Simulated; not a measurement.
# CH₅ClFNSn: single points with varied inputs, part 2 of 2

Gaussian basis; the settings change from run to run. The steps go on from the part before.

## 9. r2SCANh/STO-3G

This run has D3(BJ) dispersion.

Input file in.yaml:

```yaml
crystal:
  periodic: [false, false, false]
  atoms:
    - {symbol: C, position_ang: [-1.309382, -0.039408, -0.674322]}
    - {symbol: N, position_ang: [-0.217768, -0.849146, -0.148361]}
    - {symbol: Sn, position_ang: [1.280656, 0.053404, 0.802458]}
    - {symbol: F, position_ang: [0.396702, 0.989117, 2.213941]}
    - {symbol: Cl, position_ang: [2.220800, 1.780125, -0.435335]}
    - {symbol: H, position_ang: [-1.047319, 0.548018, -1.562367]}
    - {symbol: H, position_ang: [-2.153376, -0.686699, -0.928174]}
    - {symbol: H, position_ang: [-1.654446, 0.651401, 0.097302]}
    - {symbol: H, position_ang: [0.089040, -1.547157, -0.812327]}
    - {symbol: H, position_ang: [2.478190, -0.950955, 1.450186]}
basis:
  gaussian: {orbitals: STO-3G}
hamiltonian: {xc: {name: r2SCANh}, dispersion: d3bj}
output: {forces: true}
```

Run with:

```console
$ dft run in.yaml --threads 4 --pin off --events-out ev --progress --plain --max-ram 10444MiB
```

Standard output:

```text
Warning: the engine holds no damping parameters fitted to this dispersion correction and functional, so the run takes those fitted to r2scanh beside the three-body term, which d3bj leaves out (hamiltonian.dispersion, under Limitations)
Functional definition: r2SCANh
  name "r2SCANh"
  cite "Bursch, Neugebauer, Ehlert & Grimme, J. Chem. Phys. 156, 134105 (2022) doi:10.1063/5.0086040"
  cite "Furness, Kaplan, Ning, Perdew & Sun, J. Phys. Chem. Lett. 11, 8208 (2020) doi:10.1021/acs.jpclett.0c02405"
  cite "Furness, Kaplan, Ning, Perdew & Sun, J. Phys. Chem. Lett. 11, 9248 (2020) doi:10.1021/acs.jpclett.0c03077"
  parent r2scan
  parameter a = 0.1
  parameter k0 = 0.174
  parameter k1 = 0.065
  parameter a1 = 4.9479
  exchange = (1 - a)*r2scan_x(k0 = k0, k1 = k1, a1 = a1) + a*exact_x
  correlation = r2scan_c
750 factors; integrals over basis functions are off by at most 3.2e-5 eV
mean field evaluation 1: about -179968.7145 eV, gradient 2.3e1 eV
mean field evaluation 2: about -179967.5985 eV, gradient 3.2e1 eV
mean field evaluation 4: about -179971.1648 eV, gradient 1.1e0 eV
mean field evaluation 8: about -179971.1075 eV, gradient 7.0e-2 eV
mean field -179971.10748956 eV, -6613.8162114433 hartree, gradient 1.0e-5 eV, S^2 0.000000; 0 other end points of the search recorded, 0 dependent functions left out
the calculation of the forces begins
reference -179971.10749506 eV, -6613.8162116453 hartree; 47, 47 occupied and 9, 9 virtual orbitals, 750 factors
Total energy: -179971.17754322 eV, -6613.8187858679 hartree
Atom 0 at    -1.309382    -0.039408    -0.674322 Å, force    -0.417144    -0.017246    -0.295317 eV/Å
Atom 1 at    -0.217768    -0.849146    -0.148361 Å, force     1.662317     0.912417     2.193152 eV/Å
Atom 2 at     1.280656     0.053404     0.802458 Å, force    -0.483529    -0.699890     0.911842 eV/Å
Atom 3 at     0.396702     0.989117     2.213941 Å, force     0.188637    -0.178952    -0.403576 eV/Å
Atom 4 at     2.220800     1.780125    -0.435335 Å, force     0.124749     0.136529    -0.176668 eV/Å
Atom 5 at    -1.047319     0.548018    -1.562367 Å, force    -0.026467     0.302974    -0.432913 eV/Å
Atom 6 at    -2.153376    -0.686699    -0.928174 Å, force    -0.376213    -0.144706    -0.224627 eV/Å
Atom 7 at    -1.654446     0.651401     0.097302 Å, force    -0.084659     0.292667     0.269596 eV/Å
Atom 8 at     0.089040    -1.547157    -0.812327 Å, force     0.034342    -1.063663    -1.260029 eV/Å
Atom 9 at     2.478190    -0.950955     1.450186 Å, force    -0.622032     0.459871    -0.581459 eV/Å
Dipole moment:    -0.122439    -0.590263     0.032771 e Å
```

It took 1.5 s on 4 threads of AMD EPYC 7B13, shared host.

Largest force 2.899 eV/Å, dipole 2.90 D.

## 10. SPW92/STO-3G

Options: multiplicity 3, restricted open-shell orbitals, coordinates scaled by 1.05, a grid of angular degree 11, the search for lower states set to full.

Input file in.yaml:

```yaml
crystal:
  periodic: [false, false, false]
  atoms:
    - {symbol: C, position_ang: [-1.374851, -0.041378, -0.708038]}
    - {symbol: N, position_ang: [-0.228656, -0.891603, -0.155779]}
    - {symbol: Sn, position_ang: [1.344689, 0.056074, 0.842581]}
    - {symbol: F, position_ang: [0.416537, 1.038573, 2.324638]}
    - {symbol: Cl, position_ang: [2.331840, 1.869131, -0.457102]}
    - {symbol: H, position_ang: [-1.099685, 0.575419, -1.640486]}
    - {symbol: H, position_ang: [-2.261045, -0.721034, -0.974583]}
    - {symbol: H, position_ang: [-1.737168, 0.683971, 0.102167]}
    - {symbol: H, position_ang: [0.093492, -1.624515, -0.852943]}
    - {symbol: H, position_ang: [2.602100, -0.998502, 1.522696]}
basis:
  gaussian: {orbitals: STO-3G, final_grid: {core_spheres: 5, valence_spheres: 4, degree: 11}}
magnetization: {spin_polarized: false, initial_magnetization: 2}
hamiltonian: {xc: {name: SPW92}}
scf: {lower_state_search: full}
output: {forces: true}
```

Launched as before.

Standard output:

```text
Functional definition: SPW92
  name "SPW92"
  cite "Dirac, Proc. Camb. Phil. Soc. 26, 376 (1930) doi:10.1017/S0305004100016108"
  cite "Slater, Phys. Rev. 81, 385 (1951) doi:10.1103/PhysRev.81.385"
  cite "Perdew & Wang, Phys. Rev. B 45, 13244 (1992) doi:10.1103/PhysRevB.45.13244"
  exchange = slater_x
  correlation = pw_c
741 factors; integrals over basis functions are off by at most 3.5e-5 eV
mean field evaluation 1: about -179719.7484 eV, gradient 1.7e1 eV
mean field evaluation 2: about -179719.6774 eV, gradient 1.7e1 eV
mean field evaluation 4: about -179717.7140 eV, gradient 2.9e1 eV
mean field evaluation 8: about -179722.0246 eV, gradient 2.2e-1 eV
mean field evaluation 16: about -179722.0223 eV, gradient 2.2e-5 eV
mean field evaluation 32: about -179719.8248 eV, gradient 4.5e0 eV
mean field evaluation 64: about -179720.2900 eV, gradient 7.7e0 eV
mean field evaluation 96: about -179721.9831 eV, gradient 2.0e0 eV
mean field evaluation 128: about -179717.0310 eV, gradient 6.1e0 eV
mean field evaluation 160: about -179553.6005 eV, gradient 1.4e2 eV
mean field evaluation 192: about -179545.2464 eV, gradient 1.3e2 eV
mean field evaluation 224: about -179546.5533 eV, gradient 1.4e2 eV
mean field evaluation 256: about -179562.0266 eV, gradient 1.4e2 eV
mean field evaluation 288: about -179568.0119 eV, gradient 1.2e2 eV
mean field evaluation 320: about -179561.5054 eV, gradient 1.3e2 eV
mean field evaluation 352: about -179706.4822 eV, gradient 4.1e1 eV
mean field evaluation 384: about -179695.3881 eV, gradient 6.2e1 eV
mean field evaluation 416: about -179637.0531 eV, gradient 1.4e2 eV
mean field -179722.02231179 eV, -6604.6624999964 hartree, gradient 4.5e-6 eV, S^2 2.000000; 18 other end points of the search recorded, 0 dependent functions left out
the calculation of the forces begins
reference -179722.02236083 eV, -6604.6625017982 hartree; 48, 46 occupied and 8, 10 virtual orbitals, 741 factors
Total energy: -179722.02236083 eV, -6604.6625017982 hartree
Atom 0 at    -1.374851    -0.041378    -0.708038 Å, force    -1.033108    -0.165713    -0.024580 eV/Å
Atom 1 at    -0.228656    -0.891603    -0.155779 Å, force    -1.583352     0.220633    -0.281427 eV/Å
Atom 2 at     1.344689     0.056074     0.842581 Å, force     0.700662     1.249496     0.756353 eV/Å
Atom 3 at     0.416537     1.038573     2.324638 Å, force     0.418229    -0.844754     0.220582 eV/Å
Atom 4 at     2.331840     1.869131    -0.457102 Å, force     0.905171     0.631129    -0.509161 eV/Å
Atom 5 at    -1.099685     0.575419    -1.640486 Å, force    -0.092956    -0.900422     1.145121 eV/Å
Atom 6 at    -2.261045    -0.721034    -0.974583 Å, force     1.139869     0.788684     0.170393 eV/Å
Atom 7 at    -1.737168     0.683971     0.102167 Å, force     0.728829    -0.912822    -0.950005 eV/Å
Atom 8 at     0.093492    -1.624515    -0.852943 Å, force    -0.318413    -0.409124    -0.615497 eV/Å
Atom 9 at     2.602100    -0.998502     1.522696 Å, force    -0.864930     0.342893     0.088222 eV/Å
Dipole moment:    -0.761839    -0.762687    -0.004398 e Å
```

It took 4.3 s on 4 threads of AMD EPYC 7B13, shared host.

Largest force 1.623 eV/Å, dipole 5.18 D.

## 11. The runs in one table

```csv
level,charge,multiplicity,geometry,functions,energy (eV),time
wB97X/ANO-RCC-VTZP,0,1,relaxed,262,-185971.945,27 s
HF/def2-TZVPP,1,2,shaken,255,-23602.478,10 s
PBE/def2-SVPD,0,1,relaxed,162,-23662.839,1.4 s
r2SCANh/x2c-TZVPPall,0,1,relaxed,265,-185966.811,6 s
B97/def2-SVP,0,1,relaxed,111,-23670.160,2.1 s
wB97/def2-TZVPD,0,1,scaled,261,-23684.060,7 s
rPW86-PBE/STO-3G,0,1,relaxed,56,-180015.534,1.6 s
r2SCANh/STO-3G,0,1,relaxed,56,-179971.178,1.5 s
SPW92/STO-3G,0,3,scaled,56,-179722.022,4.3 s
```

## 12. What came out

This closing draws on all 2 parts.

| quantity | value |
| --- | --- |
| runs | 9 |
| quickest | PBE/def2-SVPD, 1.4 s |
| slowest | wB97X/ANO-RCC-VTZP, 27 s |
| spread of total energies, same state and geometry | 162309.1 eV |
| dipole, same state and geometry | 2.78 to 3.44 D |

**Reading.** wB97X/ANO-RCC-VTZP took 19 times as long as PBE/def2-SVPD. The jobs differ in tasks and options as well as level. The totals spread over 162309 eV; they can't be compared across methods or bases. Some of these runs are scalar-relativistic and others not, which shifts the totals of all-electron atoms past neon by eV; core potentials, where a basis has them, take the core out of the total altogether. At the PBE0-D4/def2-TZVP geometry and in the same state, runs without warnings or point charges leave forces up to 3.19 eV/Å (rPW86-PBE/STO-3G). At that geometry and state the dipole changes by 24 % between the lowest and highest value.
